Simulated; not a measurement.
# HClF2: what a guessed cell relaxes into, part 3 of 3

The task: take a trial cell of HClF2 to zero force and stress.

DFT PBE+D3(BJ), scalar-relativistic, plane waves, PAW.

### Step 5. Relaxation on the finer mesh

The end of the coarse run is made exact in the group found at a tolerance of 0.06 Å and reduced to its primitive cell.

File input.yaml:

```yaml
crystal:
  lattice:
    - [2.4996088008, 0.0, 0.0]
    - [0.0, 2.4996088008, 0.0]
    - [0.0, 0.0, 7.5669843016]
  atoms:
    - { symbol: H, position: [0.0, 0.0, 0.0] }
    - { symbol: Cl, position: [0.0, 0.0, 0.5], spin: 0.2 }
    - { symbol: F, position: [0.5, 0.5, 0.12764234], spin: 0.49 }
    - { symbol: F, position: [0.5, 0.5, 0.87235766], spin: 0.49 }
basis:
  ecutwfc: 420
kpoints:
  mp_grid: { grid: [18, 18, 6] }
hamiltonian:
  xc: pbe
  dispersion: d3bj
scf:
  occupations: { method: gaussian, width: 0.1 }
output:
  forces: true
  stress: true
  eigenvalues: true
  populations: true
  write_density: true
  write_potential: true
  elf: true
  volumetric_format: npy
magnetization:
  spin_polarized: true
relax:
  adjacent_minimum: "off"
  f_tol: 0.01
  max_steps: 80
  cell: { stress_tol: 0.05 }
```

Started as:

```
> dft run input.yaml --threads 1 --pin off --max-ram 2560MiB --backend cpu --events-out ev --progress --plain --runs-dir out
```

The log of the run:

```text
Warning: RAYON_NUM_THREADS=1 ignored (pool sized by the plan → 1); use --threads N
Engine: dft, aarch64-unknown-linux-gnu
Pseudopotentials: kind: paw
Pseudopotential: H, paw, valence charge 1, recommended cutoff 420 eV (normal), H.paw
Pseudopotential: Cl, paw, valence charge 7, recommended cutoff 420 eV (normal), Cl.paw
Pseudopotential: F, paw, valence charge 7, recommended cutoff 420 eV (normal), F.paw
Functional definition: PBE
  parameter kappa = 0.804
  parameter beta = 0.06672455060314922
  exchange = pbe_x(kappa = kappa, mu = beta*pi^2/3)
  correlation = pbe_c(beta = beta)
Crystal: 4 atoms, lattice volume = 47.279 Å³
Basis set: ecut = 420 eV, 929 PW (Γ), exchange–correlation on 36×36×108 points (8 copies of the dense FFT grid, shifted against one another)
Bands: 16, of which v1, the nominal top of the filled ones, is band 11 counted from 1 (10 counted from 0)
Symmetry: 16 space group operations
Space group: P4/mmm (ITA 123), of the structure as read, at distance tolerance 3.6e-5 Å
Magnetic group: BNS 123.339 (UNI 999), of the structure as read, at distance tolerance 3.6e-5 Å
k-points: 220 of 1944
Non-local potential: H, projectors of the file, l = 0: 2, l = 1: 1
Non-local potential: Cl, projectors of the file, l = 0: 2, l = 1: 2, l = 2: 2
Non-local potential: F, projectors of the file, l = 0: 2, l = 1: 2, l = 2: 1
PAW form: soft (Blöchl's): semilocal exchange-correlation on the pseudo side does not see the compensation charge
PAW one-centre angular grid: H, 110 points (default); XC on 64 Gauss nodes
PAW one-centre angular grid: Cl, 110 points (default); XC on 64 Gauss nodes
PAW one-centre angular grid: F, 110 points (default); XC on 64 Gauss nodes
Starting moments: Σ|m| = 1.18 μB on 3 of 4 sites
Initial wavefunctions: pseudopotential atomic-orbital guess
Functional: x = pbe(κ = 0.804, μ = 0.2195149727645171), c = pbe(β = 0.06672455060314922)
SCF iter   1: F=—  HF=-2706.103163 eV  |F-HF|=—  |Δ(HF+E_count)|=         —  Δρ=5.72e-2 (↑3.46e-2 ↓5.72e-2)  dr2=3.70e0  dr2_m=2.26e-1  M=0.641 μB ∫|m|=0.716 μB  β_m=0.30  ethr=3.10e-3  ⟨swp⟩=6.8  Hψ=37753  notcnv=0
preconditioner: auto → none  [metal: Δε(μ)=0.002 eV  Ē_g=15.181 eV  σ=0.100 eV  W_gap=0.01  n_scr=4 (ndim 8)  ℏωp=25.3 eV  f_vac=0.011  D(μ)=3.14/eV (n_scr^D=28)  sad-step TF]
SCF iter   2: F=—  HF=-2705.688351 eV  |F-HF|=—  |Δ(HF+E_count)|=   4.15e-1  Δρ=4.58e-2 (↑1.86e-2 ↓4.58e-2)  dr2=6.65e-1  dr2_m=2.50e-1  M=0.918 μB ∫|m|=0.988 μB  β_m=0.30  ethr=3.10e-3  ⟨swp⟩=2.8  Hψ=16112  notcnv=0  defer=110
SCF iter   3: F=—  HF=-2705.634095 eV  |F-HF|=—  |Δ(HF+E_count)|=   5.43e-2  Δρ=2.26e-2 (↑1.46e-2 ↓2.26e-2)  dr2=7.10e-1  dr2_m=7.71e-2  M=0.743 μB ∫|m|=0.826 μB  β_m=0.30  ethr=3.02e-3  ⟨swp⟩=2.0  Hψ=10152  notcnv=0  defer=169
SCF iter   4: F=—  HF=-2705.587839 eV  |F-HF|=—  |Δ(HF+E_count)|=   4.63e-2  Δρ=3.12e-2 (↑1.10e-2 ↓3.12e-2)  dr2=3.01e-1  dr2_m=1.67e-1  M=1.019 μB ∫|m|=1.094 μB  β_m=0.30  ethr=3.02e-3  ⟨swp⟩=1.9  Hψ=9120  notcnv=0  defer=206
SCF iter   5: F=—  HF=-2705.589458 eV  |F-HF|=—  |Δ(HF+E_count)|=   1.62e-3  Δρ=1.36e-2 (↑9.54e-3 ↓1.36e-2)  dr2=3.54e-3  dr2_m=5.73e-2  M=0.929 μB ∫|m|=1.016 μB  β_m=0.30  ethr=1.37e-3  ⟨swp⟩=2.0  Hψ=10693  notcnv=0  defer=196
SCF iter   6: F=—  HF=-2705.602677 eV  |F-HF|=—  |Δ(HF+E_count)|=   1.32e-2  Δρ=9.55e-3 (↑8.36e-3 ↓9.55e-3)  dr2=2.74e-3  dr2_m=3.45e-2  M=0.931 μB ∫|m|=1.023 μB  β_m=0.30  ethr=1.61e-5  ⟨swp⟩=2.5  Hψ=12538  notcnv=0  defer=205
Mixer restart at iter 6: flushing history
spin-set hold released at iteration 6 (site moments contracting): the magnetisation degrees of freedom join the quasi-Newton model from the next iteration; the mixer history was flushed
SCF iter   7: F=—  HF=-2705.610119 eV  |F-HF|=—  |Δ(HF+E_count)|=   7.44e-3  Δρ=6.33e-3 (↑6.33e-3 ↓5.08e-3)  dr2=4.99e-3  dr2_m=1.36e-2  M=0.910 μB ∫|m|=1.005 μB  β_m=0.46  ethr=1.25e-5  ⟨swp⟩=2.5  Hψ=11212  notcnv=0  defer=207
SCF iter   8: F=—  HF=-2705.627766 eV  |F-HF|=—  |Δ(HF+E_count)|=   1.76e-2  Δρ=1.25e-2 (↑3.89e-3 ↓1.25e-2)  dr2=1.30e-1  dr2_m=2.36e-2  M=0.989 μB ∫|m|=1.085 μB  β_m=0.18  ethr=1.25e-5  ⟨swp⟩=2.0  Hψ=13672  notcnv=0  defer=204  recentre
SCF iter   9: F=—  HF=-2705.615816 eV  |F-HF|=—  |Δ(HF+E_count)|=   1.19e-2  Δρ=4.06e-3 (↑3.25e-3 ↓4.06e-3)  dr2=7.94e-4  dr2_m=5.75e-3  M=0.925 μB ∫|m|=1.025 μB  β_m=0.55  ethr=1.25e-5  ⟨swp⟩=2.2  Hψ=13033  notcnv=0  defer=231
SCF iter  10: F=—  HF=-2705.618533 eV  |F-HF|=—  |Δ(HF+E_count)|=   2.72e-3  Δρ=1.22e-3 (↑5.13e-4 ↓1.22e-3)  dr2=2.37e-3  dr2_m=1.60e-4  M=0.907 μB ∫|m|=1.014 μB  β_m=0.63  ethr=3.61e-6  ⟨swp⟩=2.1  Hψ=12824  notcnv=0  defer=230
SCF iter  11: F=—  HF=-2705.618375 eV  |F-HF|=—  |Δ(HF+E_count)|=   1.58e-4  Δρ=1.71e-4 (↑1.71e-4 ↓1.61e-4)  dr2=2.48e-5  dr2_m=9.30e-6  M=0.916 μB ∫|m|=1.023 μB  β_m=0.59  ethr=3.61e-6  ⟨swp⟩=1.0  Hψ=6799  notcnv=0  defer=230
SCF iter  12: F=—  HF=-2705.618458 eV  |F-HF|=—  |Δ(HF+E_count)|=   8.31e-5  Δρ=1.65e-4 (↑3.55e-5 ↓1.65e-4)  dr2=2.33e-5  dr2_m=3.91e-6  M=0.915 μB ∫|m|=1.023 μB  β_m=0.75  ethr=1.13e-7  ⟨swp⟩=2.5  Hψ=11218  notcnv=0  defer=229
SCF iter  13: F=—  HF=-2705.618458 eV  |F-HF|=—  |Δ(HF+E_count)|=   4.44e-8  Δρ=3.16e-5 (↑1.93e-5 ↓3.16e-5)  dr2=1.21e-6  dr2_m=1.51e-7  M=0.913 μB ∫|m|=1.022 μB  β_m=0.77  ethr=1.06e-7  ⟨swp⟩=1.0  Hψ=6791  notcnv=0  defer=229
SCF iter  14: F=—  HF=-2705.618458 eV  |F-HF|=—  |Δ(HF+E_count)|=   2.40e-8  Δρ=8.15e-6 (↑6.55e-6 ↓8.15e-6)  dr2=7.89e-8  dr2_m=1.42e-8  M=0.913 μB ∫|m|=1.022 μB  β_m=0.87  ethr=4.55e-10  ⟨swp⟩=8.7  Hψ=43153  notcnv=0
iter 15 did not close the SCF: its close was put off until two iterations running show no level that it waits for move by more than its bar (scf_convergence_deferred on its scf_iter line)
SCF iter  15: F=-2705.618458 eV  HF=-2705.618458 eV  |F-HF|=1.32e-10  |Δ(HF+E_count)|=   1.29e-8  Δρ=1.31e-6 (↑7.80e-7 ↓1.31e-6)  dr2=7.15e-10  dr2_m=3.83e-10  M=0.913 μB ∫|m|=1.022 μB  β_m=0.84  ethr=3.59e-10  ⟨swp⟩=6.3  Hψ=31920  notcnv=0
SCF iter  16: F=-2705.618458 eV  HF=-2705.618458 eV  |F-HF|=5.46e-12  |Δ(HF+E_count)|=  6.73e-10  Δρ=2.61e-7 (↑1.70e-7 ↓2.61e-7)  dr2=3.58e-11  dr2_m=1.60e-11  M=0.913 μB ∫|m|=1.022 μB  ethr=3.25e-12  ⟨swp⟩=4.0  Hψ=31360  notcnv=0
SCF 1 converged in 16 iterations: F = -2705.618458 eV  dr2 = 3.58e-11
relax step   1: F+E_penalty+E_count = -2705.61845837 eV  Δ(F+E_penalty+E_count) = +0.000e0 eV  max|allowed force component| = 6.048e-2 eV/Å  Δτ_max = 0.0000 Å  P = -0.476 GPa  Ω = 47.279 Å³  (16 SCF iters, accepted)
[... 16 lines left out ...]
relax step   2: F+E_penalty+E_count = -2705.62109063 eV  Δ(F+E_penalty+E_count) = -2.632e-3 eV  max|allowed force component| = 2.440e-3 eV/Å  Δτ_max = 0.0010 Å  P = -0.038 GPa  Ω = 47.064 Å³  energy of the carried Pulay correction = +7.814e-4 eV  (7 SCF iters, dr2 threshold 4.00e-7 eV, accepted)
[... 12 lines left out ...]
relax step   3: F+E_penalty+E_count = -2705.62101015 eV  Δ(F+E_penalty+E_count) = +8.049e-5 eV  max|allowed force component| = 1.093e-3 eV/Å  Δτ_max = 0.0015 Å  P = +0.004 GPa  Ω = 47.096 Å³  energy of the carried Pulay correction = +6.661e-4 eV  (7 SCF iters, dr2 threshold 2.51e-8 eV, accepted)
[... 14 lines left out ...]
relax step   4: F+E_penalty+E_count = -2705.62007402 eV  Δ(F+E_penalty+E_count) = +9.361e-4 eV  max|allowed force component| = 1.201e-3 eV/Å  Δτ_max = 0.0000 Å  P = -0.034 GPa  Ω = 47.096 Å³  stress off target by 8.68e-2 GPa  SCF on the basis re-selected at this cell (its energy is not comparable with the rows above)  (10 SCF iters)
[... 12 lines left out ...]
relax step   5: F+E_penalty+E_count = -2705.62036872 eV  Δ(F+E_penalty+E_count) = -2.947e-4 eV  max|allowed force component| = 6.439e-4 eV/Å  Δτ_max = 0.0019 Å  P = -0.015 GPa  Ω = 47.004 Å³  energy of the carried Pulay correction = +2.669e-4 eV  (7 SCF iters, dr2 threshold 1.88e-8 eV, accepted)
[... 10 lines left out ...]
relax step   6: F+E_penalty+E_count = -2705.62010814 eV  Δ(F+E_penalty+E_count) = +2.606e-4 eV  max|allowed force component| = 5.725e-4 eV/Å  Δτ_max = 0.0000 Å  P = -0.018 GPa  Ω = 47.004 Å³  stress off target by 2.30e-2 GPa  SCF on the basis re-selected at this cell (its energy is not comparable with the rows above)  (6 SCF iters)
basis re-selected at this cell: Δ(F+E_penalty+E_count) = +2.606e-4 eV, ΔP = -0.003 GPa vs the last step (what re-selecting the basis moved, of the pressure what is left beyond the Pulay correction that the steps carried, after the strain that the cell walked since its last selection, with what the two solves' SCF thresholds leave and, on support functions, any second-order correction that the steps lacked; it is no measure of the basis error at this ecutwfc). This SCF's stress stands 2.30e-2 GPa from its target on what of the cell is left free (relax.cell.stress_tol is 5.00e-2 GPa) and its largest allowed force component is 5.73e-4 eV/Å (relax.f_tol is 1.00e-2 eV/Å): within both
SCF converged after 6 iterations
Magnetization: 0.9078 μB (11.4539 up, 10.5461 down)
Absolute magnetization: 1.0164 μB (∫|ρ↑−ρ↓|, with the PAW one-centre terms)
Spin contamination: 0.0146 ħ² per cell (⟨S²⟩ above its minimum at these occupations)
Per-site moments (μB) at R_I (Å): [(-0.031794305441719836, 0.8283412105160418), (0.021562931363269706, 1.0259835645519808), (0.43262994092569573, 0.7995699435916466), (0.4326299409256956, 0.7995699435916466)]
Free energy (F): -2705.620108 eV
Harris-Foulkes:  -2705.620108 eV  (|F-HF|=1.82e-12)
Internal energy: -2705.613569 eV  (E = F + TS)
E sigma→0 (E₀):  -2705.616839 eV
Entropy (-TS):   -0.006539 eV (-1.635 meV/atom)
Fermi energy:    1.954962 eV
--- Per-component energies (eV) ---
  E_band       = -119.365097
  E_kinetic    = 573.360804
  E_local      = -1542.962686  (includes V_loc(G=0)·N_el)
  E_nonlocal   = 177.307664
  E_hartree    = 565.100581
  E_xc         = -270.344690
  E_vxc        = -331.207510  (∫ρ·V_xc dr)
  E_paw        = -1057.914551  (= ΣΔE_a)
  E_vpaw       = -126.068300  (= ΣTr[D̂ρ^β])
  E_aug_tail   = 0.003798  (compensation charges beyond the density's cutoff)
  E_ewald      = -1149.754764
  E_disp       = -0.409726  (pairwise vdW)
  E_smearing   = -0.006539  (= −TS)
  E_closure    = 0.000000  (closes the sum)
  Σ components = -2705.620108   (vs F -2705.620108, Δ=0.00e0)
--- Forces (eV/Å), atoms counted from 1 ---
  atom   1  H      0.00000000     0.00000000     0.00000000
  atom   2  Cl     0.00000000     0.00000000     0.00000000
  atom   3  F      0.00000000    -0.00000000     0.00057252
  atom   4  F     -0.00000000     0.00000000    -0.00057252
  max |Σ_I F_I| component: 2.17e-19 eV/Å
--- Stress (GPa, compression-positive) ---
       -0.015201      -0.000000      -0.000000
       -0.000000      -0.015201      -0.000000
       -0.000000      -0.000000      -0.022962
  P = ⅓ Tr σ = -0.0178 GPa (-0.178 kbar)
--- Band table (eV; the first three rows and the last of 440) ---
  k-point 0 ↑: bands = ["-20.9792", "-19.4603", "-15.4415", "-4.0267", "-2.4299", "0.1485", "0.1485", "0.3448", "0.8991", "0.8991", "3.0754", "3.2511", "3.2511", "11.0481", "11.8545", "13.5321"]
  k-point 1 ↑: bands = ["-20.9790", "-19.4609", "-15.4404", "-4.0850", "-2.3082", "0.1487", "0.1487", "0.2529", "0.8988", "0.8988", "3.1044", "3.2513", "3.2513", "10.9207", "11.8545", "13.8257"]
  k-point 2 ↑: bands = ["-20.9784", "-19.4623", "-15.4384", "-4.1856", "-2.0616", "0.0539", "0.1493", "0.1493", "0.8985", "0.8985", "3.1592", "3.2516", "3.2516", "10.7120", "11.8546", "14.3157"]
  k-point 219 ↓: bands = ["-18.9166", "-17.6585", "-10.4584", "-3.2665", "-3.2665", "-1.8355", "-1.8355", "-0.9150", "-0.5053", "-0.5053", "1.5630", "2.4679", "3.3105", "7.8903", "13.1102", "13.1102"]
--- Relaxed structure (4 steps of the walk, 4 accepted, 2 SCFs on fresh bases) ---
  F+E_penalty+E_count = -2705.62010814 eV   max|allowed force component| = 5.725e-4 eV/Å   (the final SCF, on the basis selected at the relaxed cell)
  cell:  # Å, volume = 47.0036 Å³
    - [2.4872328837623776, -4.659703330778678e-33, 8.545563072695898e-33]
    - [-4.659703330778678e-33, 2.4872328837623776, 6.8231370200687784e-34]
    - [2.5869704730886986e-32, 2.065546044725154e-33, 7.597984308379506]
  atoms:
    - { symbol: H, position: [7.316763487490618e-34, 6.002919450665242e-34, -1.432806160647448e-20] }
    - { symbol: Cl, position: [-1.934160135048183e-33, -1.647981220963526e-33, 0.5000000000000001] }
    - { symbol: F, position: [0.5, 0.5, 0.12755694798331338] }
    - { symbol: F, position: [0.5, 0.5, 0.8724430520166866] }
--- Löwdin populations: 4 sites ---
  site symbol       q [e]    m [muB]
     0      H      0.5123    -0.0375
     1     Cl      6.8491     0.0207
     2      F      7.2846     0.4645
     3      F      7.2846     0.4645
  spilling = 0.003154 (of n_electrons = 22.000000)
```

It took 1.9 min on 1 thread of Arm Neoverse V2, shared host; peak memory 0.52 GiB.

Step by step:

```
step  energy from step 1 (eV/cell)  largest force component (eV/Å)  pressure (GPa)  volume (Å³)
   1                        0.0000                          0.0605           -0.48        47.28
   2                       -0.0026                          0.0024           -0.04        47.06
   3                       -0.0026                          0.0011            0.00        47.10
   4                       -0.0016                          0.0012           -0.03        47.10
   5                       -0.0019                          0.0006           -0.02        47.00
   6                       -0.0017                          0.0006           -0.02        47.00
```

Step 1 is the start. Steps 4, 6 each repeat the geometry before them on a plane-wave basis chosen anew, so the energy can jump there without any move.

|  | before | after | change |
| --- | --- | --- | --- |
| a (Å) | 2.500 | 2.487 | -0.5 % |
| b (Å) | 2.500 | 2.487 | -0.5 % |
| c (Å) | 7.567 | 7.598 | +0.4 % |
| volume (Å³/atom) | 11.82 | 11.75 | -0.6 % |
| shortest distance (Å) | 1.932 | 1.938 | +0.3 % |
| space group (0.01 Å) | P4/mmm | P4/mmm | same |

The run keeps the 16 symmetry operations of the start, so it could not have lowered the symmetry.

Per atom:

```csv
atom,moment in the atom's sphere (μB),Löwdin electrons
H1,-0.03,0.51
Cl2,0.02,6.85
F3,0.43,7.28
F4,0.43,7.28
```

Density in a lattice plane of the grid's cell (edges 2.49 and 7.60 Å, at 0.000 of the third edge), which holds H and Cl.

Ten even steps from ' ' (-0.23 e/Å³) to '@' (1.80 e/Å³):
```
::::..........::
................
................
................
................
................
::::..........::
##**--::..::--**
@@@@##--::--##@@
  **%%==--==%%**
@@@@##--::--##@@
##**--::..::--**
::::..........::
................
................
................
................
................
::::..........::
==::..........::
```
Columns run along the first of these edges and rows up along the second, over one cell in 8 and 20 even steps from the bottom left corner. Atoms in the plane (fractional): H at (0.00, 1.00), Cl at (1.00, 0.50).

ELF in the same plane.

Values, 12 rows by 6 columns:
```
0.30 0.12 0.05 0.03 0.05 0.12
0.01 0.02 0.02 0.02 0.02 0.02
0.01 0.01 0.01 0.01 0.01 0.01
0.77 0.63 0.20 0.04 0.20 0.63
0.93 0.91 0.69 0.23 0.69 0.91
0.24 0.67 0.76 0.40 0.76 0.67
0.93 0.91 0.69 0.23 0.69 0.91
0.77 0.63 0.20 0.04 0.20 0.63
0.01 0.01 0.01 0.01 0.01 0.01
0.01 0.02 0.02 0.02 0.02 0.02
0.30 0.12 0.05 0.03 0.05 0.12
0.96 0.68 0.09 0.03 0.09 0.68
```
Columns run along the first of these edges and rows up along the second, over one cell in 6 and 12 even steps from the bottom left corner. Atoms in the plane (fractional): H at (0.00, 1.00), Cl at (1.00, 0.50).

Both are smooth fields of the valence electrons: close to the nuclei they are not physical.

Spin density (up less down) in a lattice plane of the grid's cell (edges 2.49 and 7.60 Å, at 0.000 of the third edge), which holds H and Cl.

Ten even steps from ' ' (-0.06 e/Å³) to '@' (0.01 e/Å³):
```
++**####%%####**
######%%%%%%####
%%%%%%%%@@%%%%%%
%%%%%%%%%%%%%%%%
%%%%%%%%%%%%%%%%
%%%%%%%%%%%%%%%%
%%%%%%%%%%%%%%%%
@@@@%%%%%%%%%%@@
@@@@%%%%%%%%%%@@
%%%%%%%%%%%%%%%%
@@@@%%%%%%%%%%@@
@@@@%%%%%%%%%%@@
%%%%%%%%%%%%%%%%
%%%%%%%%%%%%%%%%
%%%%%%%%%%%%%%%%
%%%%%%%%%%%%%%%%
%%%%%%%%@@%%%%%%
######%%%%%%####
++**####%%####**
  ==**######**==
```
Columns run along the first of these edges and rows up along the second, over one cell in 8 and 20 even steps from the bottom left corner. Atoms in the plane (fractional): H at (0.00, 1.00), Cl at (1.00, 0.50).

Outside the cores ELF peaks at 0.96 at H; 0.94 beside Cl, off the lines to its neighbours, 0.8 Å from Cl; 0.84 beside F, off the lines to its neighbours, 0.6 Å from F.

### Step 6. Outcome

What follows sums up all 3 parts. Changes of volume or cell count from the first structure of part 1.

| quantity | value |
| --- | --- |
| symmetry at the end (tolerance 0.05 Å) | space group P4/mmm (No. 123) |
| conventional cell | a = 2.487 Å, b = 2.487 Å, c = 7.598 Å, α = 90.00°, β = 90.00°, γ = 90.00° |
| volume | 11.75 Å³/atom |
| energy over the elements (uncorrected; H, N, O, F and Cl as molecules) | +0.23 eV/atom |
| gap on the mesh | none (metal) |
| total moment | 0.91 μB/cell |

In words: The space group P4/mmm (No. 123) is kept, and the volume per atom shrinks by 12.6 % from the first guess. The formation energy is positive, so the separate elements lie lower. No finished test with a distortion of lower symmetry is shown, so the end may be a saddle point. Other magnetic orders were not searched.
